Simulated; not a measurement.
# CH₃Cl₂F₂NW: single points with varied inputs, part 2 of 2

Gaussian basis; the settings change from run to run. The steps go on from the part before.

**7. PBE/def2-TZVP**

Set apart from the defaults: finite nuclei, D4 dispersion.

in.yaml reads:

```yaml
crystal:
  periodic: [false, false, false]
  atoms:
    - {symbol: C, position_ang: [0.498702, -1.720377, -0.036219]}
    - {symbol: N, position_ang: [0.072450, -0.373701, -0.045378]}
    - {symbol: W, position_ang: [-0.420059, 1.253274, -0.032868]}
    - {symbol: F, position_ang: [-2.288757, 1.196944, 0.025174]}
    - {symbol: F, position_ang: [-0.684596, 1.696860, -1.830611]}
    - {symbol: Cl, position_ang: [-0.504322, 1.733299, 2.212274]}
    - {symbol: Cl, position_ang: [1.574118, 2.382733, -0.191828]}
    - {symbol: H, position_ang: [1.539133, -1.780152, -0.367476]}
    - {symbol: H, position_ang: [0.422158, -2.124196, 0.977143]}
    - {symbol: H, position_ang: [-0.125726, -2.315882, -0.707312]}
basis:
  gaussian: {orbitals: def2-TZVP, nuclear_model: gaussian}
hamiltonian: {xc: {name: PBE}, dispersion: d4}
output: {forces: true}
```

The run is started by

```
> dft run in.yaml --threads 4 --pin off --events-out ev --progress --plain --max-ram 11315MiB
```

The program printed:

```text
Functional definition: PBE
  name "PBE"
  cite "Perdew, Burke & Ernzerhof, Phys. Rev. Lett. 77, 3865 (1996) doi:10.1103/PhysRevLett.77.3865"
  parent pbe
  parameter kappa = 0.804
  parameter beta = 0.06672455060314922
  exchange = pbe_x(kappa = kappa, mu = beta*pi^2/3)
  correlation = pbe_c(beta = beta)
1615 factors; their error is unknown
mean field evaluation 1: about -34854.1603 eV, gradient 1.0e2 eV
mean field evaluation 2: about -34549.2827 eV, gradient 3.4e2 eV
mean field evaluation 4: about -34864.3059 eV, gradient 7.2e1 eV
mean field evaluation 8: about -34874.7037 eV, gradient 1.8e0 eV
mean field evaluation 16: about -34874.6872 eV, gradient 4.6e-3 eV
mean field -34874.68720477 eV, -1281.6211158632 hartree, gradient 4.7e-5 eV, S^2 0.000000; 0 other end points of the search recorded, 0 dependent functions left out
the calculation of the forces begins
reference -34874.68725131 eV, -1281.6211175736 hartree; 41, 41 occupied and 215, 215 virtual orbitals, 1615 factors
Total energy: -34875.01285161 eV, -1281.6330831639 hartree
Atom 0 at     0.498702    -1.720377    -0.036219 Å, force    -0.029478     0.078015    -0.006334 eV/Å
Atom 1 at     0.072450    -0.373701    -0.045378 Å, force     0.323941    -1.073507    -0.007571 eV/Å
Atom 2 at    -0.420059     1.253274    -0.032868 Å, force     0.058504     1.013659     0.324803 eV/Å
Atom 3 at    -2.288757     1.196944     0.025174 Å, force    -0.670604    -0.037602     0.020130 eV/Å
Atom 4 at    -0.684596     1.696860    -1.830611 Å, force    -0.090372     0.143229    -0.650243 eV/Å
Atom 5 at    -0.504322     1.733299     2.212274 Å, force    -0.010229     0.057986     0.341928 eV/Å
Atom 6 at     1.574118     2.382733    -0.191828 Å, force     0.308686     0.157741    -0.027043 eV/Å
Atom 7 at     1.539133    -1.780152    -0.367476 Å, force     0.247849    -0.045010    -0.075256 eV/Å
Atom 8 at     0.422158    -2.124196     0.977143 Å, force    -0.007516    -0.123728     0.232064 eV/Å
Atom 9 at    -0.125726    -2.315882    -0.707312 Å, force    -0.130780    -0.170782    -0.152479 eV/Å
Dipole moment:     0.247314    -0.725714     0.018921 e Å
```

Wall time 4 s (4 threads of Arm Neoverse V2, shared host).

Largest force 1.121 eV/Å, dipole 3.68 D.

**8. MP2/def2-mTZVP**

Options: coordinates scaled by 0.92, finite nuclei, high accuracy.

in.yaml reads:

```yaml
crystal:
  periodic: [false, false, false]
  atoms:
    - {symbol: C, position_ang: [0.458806, -1.582747, -0.033322]}
    - {symbol: N, position_ang: [0.066654, -0.343805, -0.041748]}
    - {symbol: W, position_ang: [-0.386454, 1.153012, -0.030239]}
    - {symbol: F, position_ang: [-2.105656, 1.101189, 0.023160]}
    - {symbol: F, position_ang: [-0.629829, 1.561111, -1.684162]}
    - {symbol: Cl, position_ang: [-0.463976, 1.594635, 2.035292]}
    - {symbol: Cl, position_ang: [1.448188, 2.192114, -0.176482]}
    - {symbol: H, position_ang: [1.416003, -1.637740, -0.338078]}
    - {symbol: H, position_ang: [0.388386, -1.954260, 0.898972]}
    - {symbol: H, position_ang: [-0.115668, -2.130612, -0.650727]}
basis:
  gaussian: {orbitals: def2-mTZVP, nuclear_model: gaussian}
hamiltonian: {xc: {name: HF}}
correlation: {method: mp2}
accuracy: high
output: {forces: true}
```

The command is unchanged.

The program printed:

```text
Functional definition: HF
  name "HF"
  cite "Fock, Z. Phys. 61, 126 (1930) doi:10.1007/BF01340294"
  parent pbe
  exchange = exact_x
  correlation = 0
3309 factors; integrals over basis functions are off by at most 3.8e-8 eV
mean field evaluation 1: about -34780.7065 eV, gradient 6.6e1 eV
mean field evaluation 2: about -34780.9297 eV, gradient 6.7e1 eV
mean field evaluation 4: about -34788.3458 eV, gradient 8.8e0 eV
mean field evaluation 8: about -34788.5085 eV, gradient 6.1e-1 eV
mean field evaluation 16: about -34788.5099 eV, gradient 1.6e-8 eV
mean field -34788.50987417 eV, -1278.4541573769 hartree, gradient 1.5e-8 eV, S^2 0.000000; 0 other end points of the search recorded, 0 dependent functions left out
14 core orbitals not correlated: weight in the atoms' cores, before any rotation towards them, 1.000 or more for the frozen orbitals, at most 0.000 for the correlated occupied ones
reference -34788.50987417 eV, -1278.4541573769 hartree; 27, 27 occupied and 124, 124 virtual orbitals, 3309 factors
second order -36.62761840 eV of doubles, -0.00000000 eV of singles
the calculation of the forces begins
Total energy: -34825.13749257 eV, -1279.8001975259 hartree
Atom 0 at     0.458806    -1.582747    -0.033322 Å, force     0.838003    -2.722610    -0.005634 eV/Å
Atom 1 at     0.066654    -0.343805    -0.041748 Å, force     1.914860    -6.933354    -0.225265 eV/Å
Atom 2 at    -0.386454     1.153012    -0.030239 Å, force    -0.053530     7.936507     2.088050 eV/Å
Atom 3 at    -2.105656     1.101189     0.023160 Å, force    -8.579305    -0.423281     0.184595 eV/Å
Atom 4 at    -0.629829     1.561111    -1.684162 Å, force    -1.249264     1.861584    -8.293939 eV/Å
Atom 5 at    -0.463976     1.594635     2.035292 Å, force    -0.348209     1.283629     6.823444 eV/Å
Atom 6 at     1.448188     2.192114    -0.176482 Å, force     6.091043     3.296417    -0.623747 eV/Å
Atom 7 at     1.416003    -1.637740    -0.338078 Å, force     3.588152    -0.439818    -1.113659 eV/Å
Atom 8 at     0.388386    -1.954260     0.898972 Å, force    -0.180745    -1.600267     3.423105 eV/Å
Atom 9 at    -0.115668    -2.130612    -0.650727 Å, force    -2.021004    -2.258807    -2.256950 eV/Å
Dipole moment:     0.195897    -0.731588    -0.027211 e Å
```

It took 19 s on 4 threads of Arm Neoverse V2, shared host; peak memory 1 GiB.

Largest force 8.592 eV/Å, dipole 3.64 D.

**9. B2PLYP/def2-SVPD**

Options: charge +1, multiplicity 2, a grid of angular degree 47, a point charge of 0.50 e beside it, high accuracy, the search for lower states set to full.

in.yaml reads:

```yaml
crystal:
  periodic: [false, false, false]
  atoms:
    - {symbol: C, position_ang: [0.498702, -1.720377, -0.036219]}
    - {symbol: N, position_ang: [0.072450, -0.373701, -0.045378]}
    - {symbol: W, position_ang: [-0.420059, 1.253274, -0.032868]}
    - {symbol: F, position_ang: [-2.288757, 1.196944, 0.025174]}
    - {symbol: F, position_ang: [-0.684596, 1.696860, -1.830611]}
    - {symbol: Cl, position_ang: [-0.504322, 1.733299, 2.212274]}
    - {symbol: Cl, position_ang: [1.574118, 2.382733, -0.191828]}
    - {symbol: H, position_ang: [1.539133, -1.780152, -0.367476]}
    - {symbol: H, position_ang: [0.422158, -2.124196, 0.977143]}
    - {symbol: H, position_ang: [-0.125726, -2.315882, -0.707312]}
basis:
  gaussian: {orbitals: def2-SVPD, final_grid: {core_spheres: 20, valence_spheres: 16, degree: 47}, point_charges: [{charge: 0.50, position_ang: [5.328, -0.987, 0.049]}]}
total_charge: 1
magnetization: {spin_polarized: true, initial_magnetization: 1}
hamiltonian: {xc: {name: B2PLYP}}
accuracy: high
scf: {lower_state_search: full}
output: {forces: true}
```

Same command.

The program printed:

```text
Functional definition: B2PLYP
  name "B2PLYP"
  cite "Grimme, J. Chem. Phys. 124, 034108 (2006) doi:10.1063/1.2148954"
  cite "Becke, Phys. Rev. A 38, 3098 (1988) doi:10.1103/PhysRevA.38.3098"
  cite "Lee, Yang & Parr, Phys. Rev. B 37, 785 (1988) doi:10.1103/PhysRevB.37.785"
  parameter a = 0.53
  parameter c = 0.27
  exchange = (1 - a)*b88_x + a*exact_x
  correlation = (1 - c)*lyp_c + c*(mp2_os + mp2_ss)
4012 factors; integrals over basis functions are off by at most 4.7e-9 eV
mean field evaluation 1: about -34813.9608 eV, gradient 6.5e1 eV
mean field evaluation 2: about -34814.1212 eV, gradient 6.5e1 eV
mean field evaluation 4: about -34829.8383 eV, gradient 1.0e1 eV
mean field evaluation 8: about -34830.3338 eV, gradient 7.1e-1 eV
mean field evaluation 16: about -34830.3699 eV, gradient 1.2e-1 eV
mean field evaluation 32: about -34830.4365 eV, gradient 1.5e-5 eV
mean field evaluation 64: about -34830.4068 eV, gradient 1.3e0 eV
mean field evaluation 96: about -34830.4351 eV, gradient 2.7e-1 eV
mean field evaluation 128: about -34617.9717 eV, gradient 2.3e2 eV
mean field evaluation 160: about -34830.4356 eV, gradient 4.3e-2 eV
mean field evaluation 192: about -34723.2269 eV, gradient 5.2e2 eV
mean field evaluation 224: about -34240.7899 eV, gradient 3.1e2 eV
mean field evaluation 256: about -34830.4363 eV, gradient 2.0e-2 eV
mean field evaluation 288: about -34830.4365 eV, gradient 1.9e-6 eV
mean field evaluation 320: about -34830.1912 eV, gradient 6.5e-1 eV
mean field evaluation 352: about -34830.4365 eV, gradient 1.7e-3 eV
mean field evaluation 384: about -34830.4365 eV, gradient 6.3e-6 eV
mean field evaluation 416: about -34829.9634 eV, gradient 4.4e0 eV
mean field evaluation 448: about -34829.0093 eV, gradient 1.3e1 eV
mean field evaluation 480: about -34793.6271 eV, gradient 9.8e1 eV
mean field evaluation 512: about -34830.4364 eV, gradient 1.7e-2 eV
mean field evaluation 544: about -34830.4365 eV, gradient 2.1e-5 eV
mean field -34830.43654019 eV, -1279.9949339343 hartree, gradient 3.0e-8 eV, S^2 0.822246; 15 other end points of the search recorded, 0 dependent functions left out
14 core orbitals not correlated: weight in the atoms' cores, before any rotation towards them, 1.000 or more for the frozen orbitals, at most 0.000 for the correlated occupied ones
reference -34830.43657045 eV, -1279.9949350462 hartree; 27, 26 occupied and 158, 159 virtual orbitals, 4012 factors
second order -47.83702398 eV of doubles, -0.00000000 eV of singles
the calculation of the forces begins
Total energy: -34843.35256692 eV, -1280.4695891619 hartree
Atom 0 at     0.498702    -1.720377    -0.036219 Å, force    -0.398433     0.032146    -0.794147 eV/Å
Atom 1 at     0.072450    -0.373701    -0.045378 Å, force     1.045956    -2.804178     0.514633 eV/Å
Atom 2 at    -0.420059     1.253274    -0.032868 Å, force    -2.028114     2.787455    -1.682783 eV/Å
Atom 3 at    -2.288757     1.196944     0.025174 Å, force     0.198186    -0.064452     0.263324 eV/Å
Atom 4 at    -0.684596     1.696860    -1.830611 Å, force     0.272823    -0.108875     0.143335 eV/Å
Atom 5 at    -0.504322     1.733299     2.212274 Å, force     0.236760     0.099340     0.751271 eV/Å
Atom 6 at     1.574118     2.382733    -0.191828 Å, force     0.272182     0.150577     0.260229 eV/Å
Atom 7 at     1.539133    -1.780152    -0.367476 Å, force     0.339170     0.087060     0.101890 eV/Å
Atom 8 at     0.422158    -2.124196     0.977143 Å, force     0.028667    -0.038079     0.494421 eV/Å
Atom 9 at    -0.125726    -2.315882    -0.707312 Å, force    -0.180795    -0.116880    -0.052595 eV/Å
Dipole moment:     0.481101    -0.904901     0.473924 e Å
```

Wall time 6.5 min (4 threads of Arm Neoverse V2, shared host); peak memory 2.1 GiB.

Largest force 3.836 eV/Å, ⟨S²⟩ 0.822.

**10. The runs in one table**

```csv
level,charge,multiplicity,geometry,functions,energy (eV),time
SPW92/def2-TZVP,0,1,shaken,256,-34751.919,2.7 s
BLYP/ANO-RCC-VTZP,0,1,relaxed,334,-472516.955,24 s
wB97/def2-SVPD,0,1,scaled,199,-34867.894,8 s
SVWN5/def2-mTZVP,0,1,relaxed,165,-34751.158,1.4 s
PBEsol/def2-TZVP,-1,2,relaxed,256,-34810.237,29 s
PBE/def2-TZVP,0,1,relaxed,256,-34875.013,4 s
MP2/def2-mTZVP,0,1,scaled,165,-34825.137,19 s
B2PLYP/def2-SVPD,1,2,"relaxed, point charge",199,-34843.353,6.5 min
```

**11. Summary of results**

The summary covers parts 1 to 2.

| quantity | value |
| --- | --- |
| runs | 8 |
| quickest | SVWN5/def2-mTZVP, 1.4 s |
| slowest | B2PLYP/def2-SVPD, 6.5 min |
| spread of total energies, same state and geometry | 437765.8 eV |
| dipole, same state and geometry | 3.68 to 3.83 D |

In words: B2PLYP/def2-SVPD took 289 times as long as SVWN5/def2-mTZVP. The jobs differ in tasks and options as well as level. Total energies at one charge and spin differ by 437766 eV between levels, so only differences within one level mean anything. Some of these runs are scalar-relativistic and others not, which shifts the totals of all-electron atoms past neon by several eV an atom and more; core potentials, where a basis has them, take the core out of the total altogether. At the PBE0-D4/def2-TZVP geometry and in the same state, the sound runs without point charges leave forces up to 1.12 eV/Å (PBE/def2-TZVP), against 8.6 eV/Å where the atoms were moved.
